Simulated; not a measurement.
## TaTiCN under changes of volume

One of the cells (10.533 Å³/atom); the others are scaled copies at fixed shape and fractional positions:

```
Ta Ti N C
1.0
     1.54659    0.89292    5.08477
    -1.54659    0.89292    5.08477
     0.00000   -1.78584    5.08477
Ta Ti N C
1 1 1 1
Direct
  0.74694 0.74694 0.74694
  0.25439 0.25439 0.25439
  0.50071 0.50071 0.50071
  0.99796 0.99796 0.99796
```

The cell comes from a database or a generator and needn't be the stable form of this composition.

* Program: an electronic-structure code
* Functional: PBEsol
* Potentials or basis: built-in PAW
* Cutoff: 420 eV (not typed: the program's choice for these potentials)
* k mesh: 10 × 10 × 10
* Occupations: fermi-dirac, width 0.05 eV
* Spin: no spin polarisation

```tsv
volume (Å³/atom)	energy over the lowest point (meV/atom)	pressure (GPa)	largest force (eV/Å)
9.901	9.69	10.9	0.382
10.112	0.30	3.6	0.286
10.322	0.00	-3.0	0.197
10.533	?	?	?
10.744	23.10	-14.1	0.140
10.954	44.90	-18.9	0.220
11.165	72.62	-23.1	0.293
```

Question: What does the run at 10.533 Å³/atom give?

Answer: Energy over the lowest point 7.88 meV/atom; pressure -8.9 GPa; largest force 0.114 eV/Å.

Worked out: A Birch-Murnaghan fit of order 3 (a polynomial in V^(-2/3)) to the other rows has its minimum at 10.22 Å³/atom with B0 = V·E''(V) = 317 GPa and B' = 4.2 at fixed shape and positions, which overstates the stiffness. It gives 7.88 meV/atom at 10.533 Å³/atom, against the run's 7.88, and -dE/dV = -8.9 GPa, against -8.9.

Energies are extrapolated to zero smearing.

Caveats: the PAW data sets come from PBE, with cores solved anew for the run's functional, which leaves a small shift of forces and pressure.

Time and hardware: 7 timed runs behind this (PBEsol single point; inputs of 4 atoms) took 9.5 to 19 s of wall time each (median 14 s), on one thread of Intel Xeon at 2.3 GHz. Launch command: `dft run input.yaml --threads 1 --pin off --max-ram 3584MiB --backend cpu --events-out ev --progress --plain --runs-dir out`. The hosts were shared, and the program was a development build.
